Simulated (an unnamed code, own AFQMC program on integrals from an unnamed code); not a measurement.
# NbOF2 (quartet): quantum Monte Carlo beside coupled cluster as a fragment species, def2-TZVP

How near does AFQMC come to the top of the ladder for NbOF2 (quartet)?

Program: unnamed code, Gaussian basis, and an in-house AFQMC program on its integrals; all values are calculated. Level of theory: def2-TZVP, frozen cores. These are calculated values, not measurements.

To be run: PBE (unrestricted); CCSD(T) on UHF; r2SCAN (unrestricted); PBE0 (unrestricted); CCSD(T) on UHF; B3LYP (unrestricted); wB97M-V (unrestricted); B2PLYP (unrestricted); CCSD(T) on UHF; Phaseless AFQMC, CISD trial on UHF.

1 further run of the same task is left out (it didn't finish).

### Step 1. The system

The geometry is a PBE0/def2-SVP stationary point (not a proven minimum). No spin-orbit coupling is included. Elements past krypton take def2 core potentials.

4 atoms, charge 0, spin multiplicity 4.

Atoms are counted from 1 here; the program's logs count them from 0.

Bond lengths: O1–Nb2 1.935 Å, Nb2–F3 1.877 Å, Nb2–F4 1.877 Å. Angles: O1–Nb2–F3 126.4°, O1–Nb2–F4 126.3°, F3–Nb2–F4 107.4°.

### Step 2. PBE (unrestricted)

in.yaml

```yaml
crystal:
  periodic: [false, false, false]
  atoms:
    - {symbol: O, position_ang: [0.561256, -1.319743, 1.472896]}
    - {symbol: Nb, position_ang: [0.177019, 0.230004, 0.380262]}
    - {symbol: F, position_ang: [-1.435293, 1.190879, 0.338370]}
    - {symbol: F, position_ang: [1.349518, 1.049660, -0.835628]}
basis:
  gaussian: {orbitals: def2-TZVP}
magnetization: {spin_polarized: true, initial_magnetization: 3}
hamiltonian: {xc: {name: PBE}}
output: {orbitals: {seedname: orbitals}}
```

On the command line:

```bash
dft run in.yaml --threads 1 --pin off --events-out ev --progress --plain --max-ram 8192MiB --backend cpu
```

Standard output:

```text
Functional definition: PBE
  name "PBE"
  cite "Perdew, Burke & Ernzerhof, Phys. Rev. Lett. 77, 3865 (1996) doi:10.1103/PhysRevLett.77.3865"
  parent pbe
  parameter kappa = 0.804
  parameter beta = 0.06672455060314922
  exchange = pbe_x(kappa = kappa, mu = beta*pi^2/3)
  correlation = pbe_c(beta = beta)
781 factors; their error is unknown
mean field evaluation 1: about -9023.8421 eV, gradient 4.2e1 eV
mean field evaluation 2: about -8970.8790 eV, gradient 1.4e2 eV
mean field evaluation 4: about -9028.9491 eV, gradient 5.9e0 eV
mean field evaluation 8: about -9029.1021 eV, gradient 1.4e-1 eV
mean field evaluation 16: about -9029.0960 eV, gradient 9.8e-4 eV
mean field evaluation 32: about -9028.2258 eV, gradient 7.5e0 eV
mean field evaluation 64: about -9028.4975 eV, gradient 3.4e-1 eV
mean field -9029.09601820 eV, -331.8131585279 hartree, gradient 8.9e-6 eV, S^2 3.753363; 10 other end points of the search recorded, 0 dependent functions left out
reference -9029.09608775 eV, -331.8131610837 hartree; 21, 18 occupied and 112, 115 virtual orbitals, 781 factors
Total energy: -9029.09608775 eV, -331.8131610837 hartree
```

Wall time 16 s (1 thread of AMD EPYC 7R13 (Zen 3), shared host); peak memory 5.3 GiB.

From the report: ⟨S²⟩ of the determinant 3.753 (pure quartet: 3.75).

### Step 3. CCSD(T) on UHF

Edit in.yaml of step 2 so:

```diff
@@ -10,3 +10,2 @@
 magnetization: {spin_polarized: true, initial_magnetization: 3}
-hamiltonian: {xc: {name: PBE}}
-output: {orbitals: {seedname: orbitals}}
+correlation: {method: ccsd_t, electrons: outside_noble_gas, hamiltonian_folder: ham}
```

On the command line:

```bash
dft run in.yaml --threads 1 --pin off --events-out ev --progress --plain --max-ram 24576MiB --backend cuda --devices 0, --max-vram 18GiB
```

Standard output, cut to the lines that bear on the results:

```text
Functional definition: HF
  name "HF"
  cite "Fock, Z. Phys. 61, 126 (1930) doi:10.1007/BF01340294"
  parent pbe
[...]
977 factors; integrals over basis functions are off by at most 1.0e-3 eV
[...]
mean field -8988.98835612 eV, -330.3392291322 hartree, gradient 2.8e-6 eV, S^2 3.758666; 28 other end points of the search recorded, 0 dependent functions left out
determinant -8988.98835612 eV, -330.3392291322 hartree, with singles and doubles -9010.88539710 eV, -331.1439305458 hartree
determinant -8988.91466886 eV, -330.3365211755 hartree, with singles and doubles -9010.75163577 eV, -331.1390149076 hartree
determinant -8988.69433718 eV, -330.3284241354 hartree, with singles and doubles -9010.54531385 eV, -331.1314327169 hartree
determinant -8988.48272212 eV, -330.3206474255 hartree, with singles and doubles -9010.35696927 eV, -331.1245111812 hartree
[...]
determinant -8988.98835612 eV, -330.3392291322 hartree, with singles and doubles -9010.94776099 eV, -331.1462223766 hartree
determinant -8988.91466886 eV, -330.3365211755 hartree, with singles and doubles -9010.81237145 eV, -331.1412469029 hartree
determinant -8988.69433718 eV, -330.3284241354 hartree, with singles and doubles -9010.60486980 eV, -331.1336213577 hartree
determinant -8988.48272212 eV, -330.3206474255 hartree, with singles and doubles -9010.41638169 eV, -331.1266945475 hartree
7 core orbitals not correlated: weight in the atoms' cores, before any rotation towards them, 0.874 or more for the frozen orbitals, at most 0.120 for the correlated occupied ones
reference -8988.98835612 eV, -330.3392291322 hartree; 14, 11 occupied and 112, 115 virtual orbitals, 977 factors
second order -21.78582970 eV of doubles, -0.00000000 eV of singles
cycle   1  -21.95940009 eV  change    4.8e-6 eV  update   3.5e-6
perturbative correction -0.78953455 eV, -0.0290148595 hartree
Total energy: -9011.73729076 eV, -331.1752370606 hartree
```

Wall time 26 s (1 × NVIDIA H100 80GB HBM3 with 1 thread of AMD EPYC 7R13 (Zen 3), shared host); peak host memory 5.3 GiB.

From the report: ⟨S²⟩ of the determinant 3.759 (pure quartet: 3.75); correlation -22.7489 eV; T1 0.022; largest double amplitude 0.03.

This run also writes the integrals to the folder ham.

### Step 4. r2SCAN (unrestricted)

Edit in.yaml of step 3 so:

```diff
@@ -10,2 +10,2 @@
 magnetization: {spin_polarized: true, initial_magnetization: 3}
-correlation: {method: ccsd_t, electrons: outside_noble_gas, hamiltonian_folder: ham}
+hamiltonian: {xc: {name: r2SCAN}}
```

On the command line:

```bash
dft run in.yaml --threads 1 --pin off --events-out ev --progress --plain --max-ram 8192MiB --backend cpu
```

Standard output:

```text
Functional definition: r2SCAN
  name "r2SCAN"
  cite "Furness, Kaplan, Ning, Perdew & Sun, J. Phys. Chem. Lett. 11, 8208 (2020) doi:10.1021/acs.jpclett.0c02405"
  cite "Furness, Kaplan, Ning, Perdew & Sun, J. Phys. Chem. Lett. 11, 9248 (2020) doi:10.1021/acs.jpclett.0c03077"
  parent r2scan
  parameter k0 = 0.174
  parameter k1 = 0.065
  parameter a1 = 4.9479
  exchange = r2scan_x(k0 = k0, k1 = k1, a1 = a1)
  correlation = r2scan_c
781 factors; their error is unknown
mean field evaluation 1: about -9028.4006 eV, gradient 4.1e1 eV
mean field evaluation 2: about -8987.4202 eV, gradient 1.2e2 eV
mean field evaluation 4: about -9033.3823 eV, gradient 4.1e0 eV
mean field evaluation 8: about -9033.4589 eV, gradient 1.5e-1 eV
mean field evaluation 16: about -9033.4525 eV, gradient 8.9e-4 eV
mean field evaluation 32: about -9033.4525 eV, gradient 1.8e-5 eV
mean field -9033.45245819 eV, -331.9732547444 hartree, gradient 8.9e-6 eV, S^2 3.755574; 7 other end points of the search recorded, 0 dependent functions left out
reference -9033.45248451 eV, -331.9732557118 hartree; 21, 18 occupied and 112, 115 virtual orbitals, 781 factors
Total energy: -9033.45248451 eV, -331.9732557118 hartree
```

Wall time 28 s (1 thread of AMD EPYC 7R13 (Zen 3), shared host); peak memory 5.3 GiB.

From the report: ⟨S²⟩ of the determinant 3.756 (pure quartet: 3.75).

### Step 5. PBE0 (unrestricted)

Edit in.yaml of step 4 so:

```diff
@@ -10,2 +10,3 @@
 magnetization: {spin_polarized: true, initial_magnetization: 3}
-hamiltonian: {xc: {name: r2SCAN}}
+hamiltonian: {xc: {name: PBE0}}
+output: {orbitals: {seedname: orbitals}}
```

Launched as before.

Standard output:

```text
Functional definition: PBE0
  name "PBE0"
  cite "Adamo & Barone, J. Chem. Phys. 110, 6158 (1999) doi:10.1063/1.478522"
  cite "Perdew, Burke & Ernzerhof, Phys. Rev. Lett. 77, 3865 (1996) doi:10.1103/PhysRevLett.77.3865"
  parent pbe
  parameter a = 0.25
  parameter kappa = 0.804
  parameter beta = 0.06672455060314922
  exchange = (1 - a)*pbe_x(kappa = kappa, mu = beta*pi^2/3) + a*exact_x
  correlation = pbe_c(beta = beta)
834 factors; their error is unknown
mean field evaluation 1: about -9023.1611 eV, gradient 3.9e1 eV
mean field evaluation 2: about -9000.4554 eV, gradient 9.4e1 eV
mean field evaluation 4: about -9027.8289 eV, gradient 2.3e0 eV
mean field evaluation 8: about -9027.9048 eV, gradient 1.4e-1 eV
mean field evaluation 16: about -9027.9049 eV, gradient 8.5e-4 eV
mean field evaluation 32: about -9027.9049 eV, gradient 6.2e-5 eV
mean field -9027.90490596 eV, -331.7693859602 hartree, gradient 6.1e-6 eV, S^2 3.753994; 6 other end points of the search recorded, 0 dependent functions left out
reference -9027.90495397 eV, -331.7693877246 hartree; 21, 18 occupied and 112, 115 virtual orbitals, 834 factors
Total energy: -9027.90495397 eV, -331.7693877246 hartree
```

Run time: 18 s. Hardware: 1 thread of AMD EPYC 7R13 (Zen 3), shared host; peak memory 5.3 GiB.

From the report: ⟨S²⟩ of the determinant 3.754 (pure quartet: 3.75).

### Step 6. CCSD(T) on UHF

Edit in.yaml of step 5 so:

```diff
@@ -8,5 +8,4 @@
 basis:
-  gaussian: {orbitals: def2-TZVP}
+  gaussian: {orbitals: def2-TZVPP}
 magnetization: {spin_polarized: true, initial_magnetization: 3}
-hamiltonian: {xc: {name: PBE0}}
-output: {orbitals: {seedname: orbitals}}
+correlation: {method: ccsd_t, electrons: outside_noble_gas}
```

On the command line:

```bash
dft run in.yaml --threads 1 --pin off --events-out ev --progress --plain --max-ram 24576MiB --backend cuda --devices 0, --max-vram 18GiB
```

Standard output, cut to the lines that bear on the results:

```text
Functional definition: HF
  name "HF"
  cite "Fock, Z. Phys. 61, 126 (1930) doi:10.1007/BF01340294"
  parent pbe
[...]
1000 factors; integrals over basis functions are off by at most 1.1e-3 eV
[...]
mean field -8989.21315686 eV, -330.3474904070 hartree, gradient 5.4e-6 eV, S^2 3.759046; 28 other end points of the search recorded, 0 dependent functions left out
determinant -8989.21315686 eV, -330.3474904070 hartree, with singles and doubles -9011.40567332 eV, -331.1630503444 hartree
determinant -8989.13611237 eV, -330.3446590745 hartree, with singles and doubles -9011.26476441 eV, -331.1578720373 hartree
determinant -8988.91953378 eV, -330.3366999577 hartree, with singles and doubles -9011.06110756 eV, -331.1503877864 hartree
determinant -8988.71134527 eV, -330.3290491714 hartree, with singles and doubles -9010.88082143 eV, -331.1437623930 hartree
[...]
determinant -8989.21315686 eV, -330.3474904070 hartree, with singles and doubles -9011.45355211 eV, -331.1648098574 hartree
determinant -8989.13611237 eV, -330.3446590745 hartree, with singles and doubles -9011.31034407 eV, -331.1595470591 hartree
determinant -8988.91953378 eV, -330.3366999577 hartree, with singles and doubles -9011.10574519 eV, -331.1520281887 hartree
determinant -8988.71134527 eV, -330.3290491714 hartree, with singles and doubles -9010.92689650 eV, -331.1454556206 hartree
7 core orbitals not correlated: weight in the atoms' cores, before any rotation towards them, 0.872 or more for the frozen orbitals, at most 0.123 for the correlated occupied ones
reference -8989.21315686 eV, -330.3474904070 hartree; 14, 11 occupied and 128, 131 virtual orbitals, 1000 factors
second order -22.05466821 eV of doubles, -0.00000000 eV of singles
cycle   1  -22.24039173 eV  change    3.5e-6 eV  update   3.4e-6
perturbative correction -0.82657118 eV, -0.0303759306 hartree
Total energy: -9012.28011977 eV, -331.1951856588 hartree
```

It took 40 s on 1 × NVIDIA H100 80GB HBM3 with 1 thread of AMD EPYC 7R13 (Zen 3), shared host; peak host memory 5.3 GiB.

From the report: ⟨S²⟩ of the determinant 3.759 (pure quartet: 3.75); correlation -23.0670 eV; T1 0.023; largest double amplitude 0.04.

(Continued in part 2 of 2.)
